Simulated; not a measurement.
# AlN with one O guest: a line through an energy map

One line of a two-coordinate grid on AlN with one O guest (13 atoms in the cell, cell charge −2): place of O13 along a2 is varied, at place of O13 along a1 = 0.7.

Method: DFT LDA, scalar-relativistic, plane waves, PAW.

34 further runs of the same task are left out: 34 set aside as unsound or not needed.

## Step 1: Starting point

The structure is hexagonal, space group P6_3mc (No. 186). Conventional cell: a = 3.089 Å, b = 3.089 Å, c = 4.943 Å, α = 90.00°, β = 90.00°, γ = 120.00°. Al (site symmetry 3m) has 4 N at 1.88 to 1.89 Å as nearest neighbours. Around N (site symmetry 3m) lie 4 Al at 1.88 to 1.89 Å.

Structure file:

```
Al N
1.0
     3.08866    0.00000    0.00000
    -1.54433    2.67486    0.00000
     0.00000    0.00000    4.94303
Al N
2 2
Direct
  0.33333 0.66667 0.00151
  0.66667 0.33333 0.50151
  0.33333 0.66667 0.38349
  0.66667 0.33333 0.88349
```

This cell was relaxed beforehand with the same method: volume 10.21 Å³/atom, gap on the mesh 4.42 eV.

## Step 2: What is varied

Atoms count from 1 in the order of the input.

A guest moved over a lattice plane through the rigid host; the plane is (1 0 0) of the conventional cell, half-way across the widest gap between atomic layers, origin above Al4.

- place of O13 along a1: 10 values from 0.0 to 0.9, periodic
- place of O13 along a2: 10 values from 0.0 to 0.9, periodic

Nothing else is relaxed (host rigid, guest held in the plane). Points are written as (first, second).

The two vectors of the plane (Å): (1.544, -2.675, 0.000); (0.000, 0.000, -4.943).

## Step 3: Grid point (7/10, 0/10) of the map's two axes

The input, input.yaml:

```yaml
crystal:
  lattice:
    - [-4.6329859423, -2.6748556809, 0.0]
    - [-4.6329859423, 2.6748556809, 0.0]
    - [-3.0886572949, 0.0, -4.9430255845]
  atoms:
    - { symbol: Al, position: [0.3338353479, 0.0005020146, 0.9984939562] }
    - { symbol: Al, position: [0.0005020146, 0.6671686813, 0.9984939562] }
    - { symbol: Al, position: [0.6671686813, 0.3338353479, 0.9984939562] }
    - { symbol: Al, position: [0.5005020146, 0.8338353479, 0.4984939562] }
    - { symbol: Al, position: [0.1671686813, 0.5005020146, 0.4984939562] }
    - { symbol: Al, position: [0.8338353479, 0.1671686813, 0.4984939562] }
    - { symbol: "N", position: [0.4611646521, 0.1278313187, 0.6165060438] }
    - { symbol: "N", position: [0.1278313187, 0.7944979854, 0.6165060438] }
    - { symbol: "N", position: [0.7944979854, 0.4611646521, 0.6165060438] }
    - { symbol: "N", position: [0.6278313187, 0.9611646521, 0.1165060438] }
    - { symbol: "N", position: [0.2944979854, 0.6278313187, 0.1165060438] }
    - { symbol: "N", position: [0.9611646521, 0.2944979854, 0.1165060438] }
    - { symbol: O, position: [0.5671108688, 0.3671686813, 0.4984939562] }
total_charge: -2
basis:
  ecutwfc: 420
kpoints:
  mp_grid: { grid: [6, 6, 4] }
hamiltonian:
  xc: lda
  pseudopotentials: { kind: paw, paw: { folder: soft_1 } }
scf:
  occupations: { method: gaussian, width: 0.05 }
output:
  forces: true
  stress: true
  eigenvalues: true
  write_density: true
  write_potential: true
  elf: true
  volumetric_format: npy
```

Launch:

```sh
$ dft run input.yaml --threads 4 --pin off --max-ram 8192MiB --backend cpu --events-out ev --progress --plain --runs-dir out
```

Log:

```text
Warning: <dir> the record states the generating functional pbe (its physics header spells it `PBE`), which answers neither for hamiltonian.xc's functional nor for the lda family's — results may be inconsistent (PPs are generated against a specific XC)
Warning: <dir> the record states the generating functional pbe (its physics header spells it `PBE`), which answers neither for hamiltonian.xc's functional nor for the lda family's — results may be inconsistent (PPs are generated against a specific XC)
Warning: <dir> the record states the generating functional pbe (its physics header spells it `PBE`), which answers neither for hamiltonian.xc's functional nor for the lda family's — results may be inconsistent (PPs are generated against a specific XC)
Warning: RAYON_NUM_THREADS=4 ignored (pool sized by the plan → 4); use --threads N
Engine: dft, x86_64-unknown-linux-gnu
Pseudopotentials: kind: paw
Pseudopotential: Al, paw, valence charge 3, recommended cutoff 420 eV (normal), <dir>
Pseudopotential: N, paw, valence charge 5, recommended cutoff 420 eV (normal), <dir>
Pseudopotential: O, paw, valence charge 6, recommended cutoff 420 eV (normal), <dir>
Functional definition: SPW92
  exchange = slater_x
  correlation = pw_c
Crystal: 13 atoms, lattice volume = 122.514 Å³
Basis set: ecut = 420 eV, 2375 PW (Γ)
Bands: 41, of which v1, the nominal top of the filled ones, is band 28 counted from 1 (27 counted from 0)
Symmetry: 1 space group operations
Space group: P1 (ITA 1), of the structure as read, at distance tolerance 5.0e-5 Å
k-points: 76 of 144 (time reversal used)
Non-local potential: Al, projectors of the file, l = 0: 2, l = 1: 2, l = 2: 1
Non-local potential: N, projectors of the file, l = 0: 2, l = 1: 2, l = 2: 1
Non-local potential: O, projectors of the file, l = 0: 2, l = 1: 2, l = 2: 1
PAW form: soft (Blöchl's): semilocal exchange-correlation on the pseudo side does not see the compensation charge
PAW frozen core: Al, regenerated for the run's functional, and the local potential with it (the file was generated under x = pbe(κ = 0.804, μ = 0.2195149727645171), c = pbe(β = 0.06672455060314922))
PAW frozen core: N, regenerated for the run's functional, and the local potential with it (the file was generated under x = pbe(κ = 0.804, μ = 0.2195149727645171), c = pbe(β = 0.06672455060314922))
PAW frozen core: O, regenerated for the run's functional, and the local potential with it (the file was generated under x = pbe(κ = 0.804, μ = 0.2195149727645171), c = pbe(β = 0.06672455060314922))
PAW one-centre angular grid: Al, 110 points (default); XC on 64 Gauss nodes
PAW one-centre angular grid: N, 110 points (default); XC on 64 Gauss nodes
PAW one-centre angular grid: O, 110 points (default); XC on 64 Gauss nodes
Initial density: superposition of atomic densities (chi_scale 0.1, normalization cell, long waves kept (reshape's long-wave potential 0.10 eV rms))
Initial wavefunctions: pseudopotential atomic-orbital guess
Functional: x = slater, c = lda
SCF iter   1: F=—  HF=-5863.932023 eV  |F-HF|=—  |Δ(HF+E_count)|=         —  Δρ=1.16e-1  dr2=1.94e1  ethr=3.10e-3  ⟨swp⟩=7.0  Hψ=15638  notcnv=0  defer=36
preconditioner: auto → Kerker (q_TF=auto, 2.395 Å⁻¹)  [metal: Δε(μ)=0.035 eV  Ē_g=13.830 eV  σ=0.050 eV  W_gap=0.36  n_scr=26 (ndim 8)  ℏωp=24.7 eV  f_vac=0.000  D(μ)=3.72/eV (n_scr^D=20)]
SCF iter   2: F=—  HF=-5858.557714 eV  |F-HF|=—  |Δ(HF+E_count)|=    5.37e0  Δρ=5.11e-2  dr2=2.88e0  ethr=3.10e-3  ⟨swp⟩=3.0  Hψ=6681  notcnv=0  defer=549
SCF iter   3: F=—  HF=-5857.578242 eV  |F-HF|=—  |Δ(HF+E_count)|=   9.79e-1  Δρ=1.97e-2  dr2=5.98e-1  ethr=3.10e-3  ⟨swp⟩=2.8  Hψ=6140  notcnv=0  defer=557
SCF iter   4: F=—  HF=-5857.390645 eV  |F-HF|=—  |Δ(HF+E_count)|=   1.88e-1  Δρ=7.92e-3  dr2=5.44e-2  ethr=1.07e-3  ⟨swp⟩=3.0  Hψ=4616  notcnv=0  defer=557
SCF iter   5: F=—  HF=-5857.377924 eV  |F-HF|=—  |Δ(HF+E_count)|=   1.27e-2  Δρ=2.97e-3  dr2=1.61e-2  ethr=9.72e-5  ⟨swp⟩=2.1  Hψ=6275  notcnv=0  defer=567
SCF iter   6: F=—  HF=-5857.374955 eV  |F-HF|=—  |Δ(HF+E_count)|=   2.97e-3  Δρ=8.27e-4  dr2=1.42e-3  ethr=2.88e-5  ⟨swp⟩=2.0  Hψ=2753  notcnv=0  defer=567
SCF iter   7: F=—  HF=-5857.374659 eV  |F-HF|=—  |Δ(HF+E_count)|=   2.96e-4  Δρ=3.46e-4  dr2=1.50e-4  ethr=2.54e-6  ⟨swp⟩=2.1  Hψ=4103  notcnv=0  defer=567
SCF iter   8: F=—  HF=-5857.374620 eV  |F-HF|=—  |Δ(HF+E_count)|=   3.85e-5  Δρ=6.66e-5  dr2=6.12e-6  ethr=2.67e-7  ⟨swp⟩=2.0  Hψ=4549  notcnv=0  defer=567
SCF iter   9: F=—  HF=-5857.374619 eV  |F-HF|=—  |Δ(HF+E_count)|=   1.65e-6  Δρ=1.78e-5  dr2=6.64e-7  ethr=1.09e-8  ⟨swp⟩=2.9  Hψ=4638  notcnv=0  defer=567
SCF iter  10: F=-5857.374618 eV  HF=-5857.374618 eV  |F-HF|=7.28e-8  |Δ(HF+E_count)|=   1.79e-7  Δρ=7.00e-6  dr2=9.19e-8  ethr=1.79e-10  ⟨swp⟩=18.6  Hψ=25965  notcnv=0
SCF 1 converged in 10 iterations: F = -5857.374618 eV  dr2 = 9.19e-8
SCF converged after 10 iterations
Free energy (F): -5857.374618 eV
Harris-Foulkes:  -5857.374618 eV  (|F-HF|=7.28e-8)
Internal energy: -5857.372562 eV  (E = F + TS)
E sigma→0 (E₀):  -5857.373590 eV
Entropy (-TS):   -0.002057 eV (-0.158 meV/atom)
Fermi energy:    12.902259 eV
--- Per-component energies (eV) ---
  E_band       = 122.624272
  E_kinetic    = 1176.336078
  E_local      = -1794.579330  (includes V_loc(G=0)·N_el)
  E_nonlocal   = 351.274136
  E_hartree    = 682.112727
  E_xc         = -686.908575
  E_vxc        = -766.780195  (∫ρ·V_xc dr)
  E_paw        = -3548.801104  (= ΣΔE_a)
  E_vpaw       = -207.859286  (= ΣTr[D̂ρ^β])
  E_aug_tail   = 0.005827  (compensation charges beyond the density's cutoff)
  E_ewald      = -2037.723806
  E_core_change = 0.911485  (= ΣΔE_core)
  E_smearing   = -0.002057  (= −TS)
  E_closure    = 0.000000  (closes the sum)
  E_deformation_potential = -36.742497  (in the stress; not in F)
  Σ components = -5857.374618   (vs F -5857.374618, Δ=0.00e0)
--- Forces (eV/Å), atoms counted from 1 ---
  atom   1  Al     0.71880296     0.29849445     0.56939592
  atom   2  Al    -0.35864193    -0.20096974     0.59419031
  atom   3  Al    -0.29652331    -0.10870241     0.65538767
  atom   4  Al     0.16579039    -0.18132392    -0.32632206
  atom   5  Al    -0.19085563     0.86479749     0.11047752
  atom   6  Al    -9.70532555   -34.20495370     0.66499537
  atom   7  N      9.07381333    -2.41344708    -5.35821394
  atom   8  N      0.06675780     1.80327304    -0.25161719
  atom   9  N     -5.30008566    -1.30993726    -1.64134169
  atom  10  N      0.22497417    -0.06265864    -0.12499919
  atom  11  N      0.59707513    -0.31765893    -0.71926207
  atom  12  N     -0.34526832    -1.51759666     1.22080923
  atom  13  O      5.34935917    37.35067847     4.60646986
  max |Σ_I F_I| component: 1.27e-4 eV/Å
--- Stress (GPa, compression-positive) ---
       21.549650      13.736756      -4.264267
       13.736761      51.457069      -0.021850
       -4.264265      -0.021857       5.086222
  P = ⅓ Tr σ = 26.0310 GPa (260.310 kbar)
--- Band table (eV; the first three rows and the last of 76) ---
  k-point 0: bands = ["-13.9230", "-7.0858", "-5.6675", "-5.0371", "-5.0274", "-4.8064", "-4.2965", "0.2569", "0.4845", "0.9663", "2.3501", "2.7260", "2.8648", "3.3877", "3.5690", "4.3448", "5.0792", "5.4249", "6.1899", "6.4318", "6.6116", "6.7081", "7.0417", "7.2505", "7.4445", "7.5393", "8.4593", "12.1433", "13.0512", "13.8417", "14.4218", "14.7146", "15.3482", "15.5832", "15.6708", "16.0558", "16.7474", "17.3603", "18.7311", "18.8707", "19.3021"]
  k-point 1: bands = ["-13.9159", "-6.9871", "-5.7945", "-5.2501", "-5.0164", "-4.8144", "-4.2723", "0.3551", "0.7601", "1.1476", "2.5674", "2.8638", "3.1662", "3.4145", "3.8099", "4.4386", "4.5538", "5.1105", "5.9110", "6.1007", "6.6086", "6.6839", "6.8533", "7.0027", "7.1291", "7.5174", "8.5062", "12.5965", "13.1246", "13.4693", "14.5875", "14.8187", "15.3074", "15.5316", "15.9959", "16.7960", "17.1638", "17.4111", "18.6023", "18.7879", "18.9463"]
  k-point 2: bands = ["-13.9089", "-6.8408", "-6.0135", "-5.3761", "-5.0217", "-4.8236", "-4.2583", "0.4756", "0.9392", "1.4167", "2.7401", "3.1767", "3.3837", "3.6150", "3.8756", "4.3416", "4.5736", "4.9994", "5.4107", "5.7203", "5.9157", "6.4815", "6.7585", "6.9496", "7.0132", "7.5666", "8.5466", "12.5998", "13.3713", "13.6874", "14.4000", "14.7873", "15.6798", "16.3082", "16.5113", "16.5726", "17.0805", "17.4205", "17.9570", "18.6818", "18.8612"]
  k-point 75: bands = ["-13.8905", "-6.8575", "-5.9803", "-5.5186", "-5.1264", "-4.9303", "-3.7732", "0.0377", "0.6640", "0.9109", "2.1708", "2.7183", "3.8115", "4.0904", "4.4938", "4.9190", "5.0790", "5.6094", "5.8200", "5.9709", "6.1384", "6.3461", "6.5627", "6.9314", "7.0414", "7.2959", "8.3191", "12.6301", "13.0656", "13.4562", "14.3171", "14.3556", "15.2166", "15.8536", "16.2343", "16.6018", "16.7932", "17.1937", "17.9035", "18.0525", "18.6592"]
```

Run time: 12 s. Hardware: 4 threads of Intel Xeon Platinum 8259CL at 2.50GHz (Skylake/Cascade Lake), shared host; peak memory 0.64 GiB.

Density in a lattice plane of the grid's cell (edges 5.35 and 5.35 Å, at 0.498 of the third edge), which holds Al and O.

Ten even steps from ' ' (0.05 e/Å³) to '@' (8.70 e/Å³):
```
                                                
    ........                                    
    ..........                                  
      ........                                  
        ......                                  
                                                
                                                
                                    ....        
                                    ........    
                    ....::....      ..........  
                    ..--++++--..      ........  
                    ..--**%%##==::        ....  
                      ::==%%@@%%==..            
                      ..::==**##++::            
                    ........::----..            
                    ..............              
                    ..........                  
                      ........                  
                                                
                                                
```
Columns run along the first of these edges and rows up along the second, over one cell in 24 and 20 even steps from the bottom left corner. Atoms in the plane (fractional): Al at (0.50, 0.83), Al at (0.17, 0.50), Al at (0.83, 0.17), O at (0.57, 0.37).

ELF in the same plane.

Ten even steps from '0' (0.01) to '9' (0.85):
```
899988752001356664433357
899999986100002333222346
789989999400100012211235
689999999720100022221123
478999998730000245432222
247999876431002688765432
213577753211113799987654
300013321122212589999887
720000012467642258999998
850010014799986325899999
872000003799988732589999
874100012589756884369998
764211344357744798337998
653223577655666899402687
532222478986567898300245
222112358998765564100001
122111246899987531000000
343221124799999753100001
676543212479999975310013
898876421136899876432247
```
Columns run along the first of these edges and rows up along the second, over one cell in 24 and 20 even steps from the bottom left corner. Atoms in the plane (fractional): Al at (0.50, 0.83), Al at (0.17, 0.50), Al at (0.83, 0.17), O at (0.57, 0.37).

Both are smooth fields of the valence electrons: close to the nuclei they are not physical.

The highest ELF values outside the cores: 0.90 on the N–Al line, 0.8 Å from N; 0.88 beside O, off the lines to its neighbours, 0.6 Å from O; 0.85 beside N, off the lines to its neighbours, 0.6 Å from N.

## Step 4: Changed: mp_grid.shift [0.5, 0.5, 0.5], xc revpbe, pseudopotentials.source jth, ecutwfc left out, folder left out

Changes to input.yaml since step 3:

```diff
@@ -20,9 +20,7 @@
 total_charge: -2
-basis:
-  ecutwfc: 420
 kpoints:
-  mp_grid: { grid: [6, 6, 4] }
+  mp_grid: { grid: [6, 6, 4], shift: [0.5, 0.5, 0.5] }
 hamiltonian:
-  xc: lda
-  pseudopotentials: { kind: paw, paw: { folder: soft_1 } }
+  xc: revpbe
+  pseudopotentials: { kind: paw, source: jth }
 scf:
@@ -31,7 +29,3 @@
   forces: true
+  eigenvalues: true
   stress: true
-  eigenvalues: true
-  write_density: true
-  write_potential: true
-  elf: true
-  volumetric_format: npy
```

Launch:

```sh
$ dft run input.yaml --threads 4 --pin off --max-ram 8192MiB --backend cpu --events-out ev --progress --plain --runs-dir out
```

Log, shortened:

```text
Warning: <dir> the checks of this Al dataset prove no rule for summing its radial tables, as where they were carried onto another mesh than they were made on, and Gregory's rule is taken, under which a leading mesh point left out moves its sums only by what lay on the interval it spanned. [...]
Warning: <dir> the checks of this N dataset prove no rule for summing its radial tables, as where they were carried onto another mesh than they were made on, and Gregory's rule is taken, under which a leading mesh point left out moves its sums only by what lay on the interval it spanned. [...]
Warning: <dir> the checks of this O dataset prove no rule for summing its radial tables, as where they were carried onto another mesh than they were made on, and Gregory's rule is taken, under which a leading mesh point left out moves its sums only by what lay on the interval it spanned. [...]
Warning: RAYON_NUM_THREADS=4 ignored (pool sized by the plan → 4); use --threads N
[...]
SCF converged after 10 iterations
Free energy (F): -6093.386334 eV
[...]
E sigma→0 (E₀):  -6093.384375 eV
Entropy (-TS):   -0.003917 eV (-0.301 meV/atom)
Fermi energy:    13.309058 eV
[...]
--- Forces (eV/Å), atoms counted from 1 ---
  atom   1  Al     0.79524818     0.28347739     0.55601852
  atom   2  Al    -0.40114649    -0.19464441     0.59659338
  atom   3  Al    -0.32155159    -0.10548166     0.68084169
  atom   4  Al     0.10490110    -0.12520495    -0.39544659
  atom   5  Al     0.02688788     1.00094644     0.07168644
  atom   6  Al   -10.01834122   -35.34450740     0.67977279
  atom   7  N      9.42835923    -2.54133162    -5.56636409
  atom   8  N      0.11767823     1.85315123    -0.27665312
[...]
--- Stress (GPa, compression-positive) ---
       36.172983      14.198003      -4.506269
       14.198006      66.990778       0.024079
       -4.506268       0.024078      18.300158
  P = ⅓ Tr σ = 40.4880 GPa (404.880 kbar)
--- Band table (eV; the first three rows and the last of 72) ---
[...]
```

It took 45 s on 4 threads of Intel Xeon Platinum 8259CL at 2.50GHz (Skylake/Cascade Lake), shared host; peak memory 2.2 GiB.

| run | ending | energy change | pressure (GPa) | gap (eV) | force (eV/Å) | cycles | time |
| --- | --- | --- | --- | --- | --- | --- | --- |
| step 3 | converged | - | 26.0 | 0.00 | 38.01 | 10 | 12 s |
| variant | converged | not comparable | 40.5 | 0.00 | 39.13 | 10 | 45 s |

After a change of functional and potentials the difference of the totals has no physical meaning; the pressure goes from 26.0 to 40.5 GPa and the largest force goes from 38.01 to 39.13 eV/Å. The k-point mesh and cutoff changed too.

## Step 5: Grid point (7/10, 1/10) of the map's two axes

Changes to input.yaml since step 3:

```diff
@@ -18,3 +18,3 @@
     - { symbol: "N", position: [0.9611646521, 0.2944979854, 0.1165060438] }
-    - { symbol: O, position: [0.5671108688, 0.3671686813, 0.4984939562] }
+    - { symbol: O, position: [0.5337775354, 0.3338353479, 0.5984939562] }
 total_charge: -2
@@ -33,5 +33 @@
   eigenvalues: true
-  write_density: true
-  write_potential: true
-  elf: true
-  volumetric_format: npy
```

Launch:

```sh
$ dft run input.yaml --threads 4 --pin off --max-ram 8192MiB --backend cpu --events-out ev --progress --plain --runs-dir out
```

Log, shortened:

```text
[...]
SCF converged after 10 iterations
Free energy (F): -5858.199361 eV
[...]
E sigma→0 (E₀):  -5858.196266 eV
Entropy (-TS):   -0.006190 eV (-0.476 meV/atom)
Fermi energy:    13.256664 eV
[...]
--- Forces (eV/Å), atoms counted from 1 ---
  atom   1  Al     0.94331861     0.02394338    -0.80304707
  atom   2  Al    -0.29872009     0.16533063     0.57680276
  atom   3  Al    -0.27340527    -0.31055099     0.42997825
[...]
  atom   5  Al     0.68876456     2.05371583     0.48507319
  atom   6  Al    -6.55043645   -20.45002225     8.27612420
  atom   7  N     11.67216201    -1.94430773    -3.02920047
  atom   8  N     -0.45232600     1.63702591    -0.04430478
[...]
--- Stress (GPa, compression-positive) ---
       28.773835       8.319278      -5.908314
        8.319280      29.205025     -12.610038
       -5.908315     -12.610041       5.960186
  P = ⅓ Tr σ = 21.3130 GPa (213.130 kbar)
--- Band table (eV; the first three rows and the last of 76) ---
[...]
```

Run time: 11 s. Hardware: 4 threads of Intel Xeon Platinum 8259CL at 2.50GHz (Skylake/Cascade Lake), shared host; peak memory 0.63 GiB.

(Part 1 of 2 ends here.)
